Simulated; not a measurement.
# Se in [Ar] 3d10 4s2 4p4: an all-electron calculation

Wanted: eigenvalues, radial structure and energy terms of neutral selenium.

Program: a radial shooting solver on a logarithmic mesh, Libxc functionals. Level of theory: Dirac Kohn-Sham, B86b exchange with PBE correlation, spin-unpolarised, spherical densities, finite nucleus; open shells fill j = l - 1/2 first. These are calculated values, not measurements, unless marked.

## 1. Starting point

| Item | Value |
| --- | --- |
| element | selenium (Z = 34) |
| charge | 0 |
| electrons | 34 |
| configuration | [Ar] 3d10 4s2 4p4 |
| nuclear rms radius | 4.14 fm |

## 2. The run

Settings of this run:

```text
Z 34
configuration [Ar] 3d10 4s2 4p4 5s0 4d0
relativity Dirac
functional b86_mgc,pbe
spin unpolarised
j_filling energy
nucleus finite rms 4.14 fm
c 137.035999084
```

What does the calculation give?

The runs gave:

| quantity | value |
| --- | --- |
| total energy | -2430.52911 hartree |
| exchange-correlation share of it | 3.63 % |
| −T/E | 1.0240 |
| highest occupied level | 4p3/2, -6.362 eV |
| most extended occupied level | 4p3/2, <r> = 2.32 bohr |
| radius at density 0.001 e/bohr³ | 4.28 bohr |
| maxima of the radial density | 3 |
| ionisation energy, NIST | 9.752 (exp.) eV |

What this shows: 4 principal shells are occupied and 3 maxima appear in the radial density; where shells overlap, one shows as a shoulder or not at all. −T/E is 1.024: with relativity the kinetic term as defined here no longer equals −E. The top level binds by 6.362 eV, 65 % of the NIST ionisation energy of 9.752 eV; the potential of a semilocal functional falls off too fast, so its top eigenvalue is too shallow. Spin polarisation and multiplet splitting are left out.

**Sources of the measured values.**

NIST reports: ionisation energy of Se 9.75237 eV.

Time and hardware: the run behind this needed 0.15 s of wall time on one thread (processor not recorded).
